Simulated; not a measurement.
**BaNbNO2 (P4/mmm): frozen displacement of one atom from a Python script**

Wanted for BaNbNO2 (P4/mmm): a frozen displacement of one atom.

All numbers are computed with the Python package of the program. Level of theory: DFT r2SCAN, plane waves, PAW.

### Step 1. Starting point

The structure is tetragonal, space group P4/mmm (No. 123). Conventional cell: a = 4.169 Å, b = 4.169 Å, c = 4.151 Å, α = 90.00°, β = 90.00°, γ = 90.00°. Around Ba (site symmetry 4/mmm) lie 8 O at 2.94 Å and 4 N at 2.95 Å. Nb (site symmetry 4/mmm) has 2 N at 2.08 Å and 4 O at 2.08 Å as nearest neighbours. Around N (site symmetry 4/mmm) lie 2 Nb at 2.08 Å and 4 Ba at 2.95 Å. O (site symmetry mmm) is surrounded by 2 Nb at 2.08 Å and 4 Ba at 2.94 Å.

The script holds or builds the structure itself.

### Step 2. The script

Input file push_banbno2.py:

```python
# -*- coding: utf-8 -*-
"""Energy and force of BaNbNO2 as one atom is pushed off its site."""

import logging
import sys
import warnings

import dft as az
from ase import Atoms
import numpy as np

logging.basicConfig(stream=sys.stdout, format="%(name)s: %(message)s")
log = logging.getLogger("run")
log.setLevel(logging.INFO)

XC = "r2scan"


def main():
    warnings.simplefilter("ignore", az.DeckWarning)

    atoms = Atoms(
        ["Ba", "Nb", "N", "O", "O"],
        scaled_positions=[
            (0.0, 0.0, 0.0),
            (0.5, 0.5, 0.5),
            (0.5, 0.5, 0.0),
            (0.0, 0.5, 0.5),
            (0.5, 0.0, 0.5),
        ],
        cell=[
            (4.169004, 0.0, 0.0),
            (0.0, 4.169004, 0.0),
            (0.0, 0.0, 4.151208),
        ],
        pbc=True,
    )
    system = az.Crystal.from_ase(atoms)

    inverse = np.linalg.inv(np.array(system.lattice.vectors))
    home = np.array(system.sites[3].position)
    values = np.linspace(-0.1, 0.1, 5)
    energies, pulls = [], []
    for shift in values:
        moved = system.move(3, to=home + shift * inverse[1])
        base = (
            moved.calculation()
            .functional(XC)
            .pseudopotentials("paw")
            .occupations(az.OccupationsMethod.FIXED)
            .kpoints(4)
            .forces()
        )
        r = base.run(threads=1).report
        energies.append(r["free_energy_ev"])
        pulls.append(r["forces_ev_ang"][3][1])

    # the force is minus the slope of the free energy
    log.info("shift (A)   dE (eV)   force along y (eV/A)")
    for shift, e, f in zip(values, energies, pulls):
        log.info(f"{shift:8.3f} {e - energies[2]:10.5f} {f:12.4f}")
    log.info(f"stiffness from energies {2 * np.polyfit(values, energies, 2)[0]:.3f}, from forces {-np.polyfit(values, pulls, 1)[0]:.3f} eV/A^2")


if __name__ == "__main__":
    main()
```

### Step 3. Running it

Run with:

```console
$ python push_banbno2.py
```

The program printed:

```text
run: shift (A)   dE (eV)   force along y (eV/A)
run:   -0.100    0.01639       0.3392
run:   -0.050    0.00398       0.1608
run:    0.000    0.00000       0.0000
run:    0.050    0.00398      -0.1608
run:    0.100    0.01639      -0.3392
run: stiffness from energies 3.291, from forces 3.357 eV/A^2
```

Run time: 28 s. Hardware: 1 thread of Intel Xeon 6975P-C (Granite Rapids), shared host; peak memory 0.63 GiB.

Lines on the test bed's own set-up are left out of the output.

A comment line of the script is reworded here; the code is as run.

### Step 4. What each run gave

From the records of these 5 runs:

```
run  shift of atom 4 from run 1 (Å)  energy from run 3 (meV/atom)  gap on the mesh (eV)  SCF cycles  CPU time (s)
  1                           0.000                          3.28                  0.38           9           5.5
  2                           0.050                          0.80                  0.29           9             6
  3                           0.100                          0.00                  0.25           8           3.2
  4                           0.150                          0.80                  0.29           9           5.9
  5                           0.200                          3.28                  0.38           9             6
```

### Step 5. Outcome

| quantity | value |
| --- | --- |
| runs compared | 5 |
| range of energy | 3.28 meV/atom |
| lowest point, shift of atom 4 from run 1 (Å) | 0.100 |

The curvature of the energy gives 3.291 eV/Å² and the slope of the force 3.357 eV/Å², a positive curvature. Spin is left out of this run. This cell is a computed structure, which may not be the phase found in nature. All periodic images of the atom move with it, so the curvature is one diagonal element of the zone-centre force constants and no normal mode; a positive value doesn't exclude soft modes in which several atoms move.
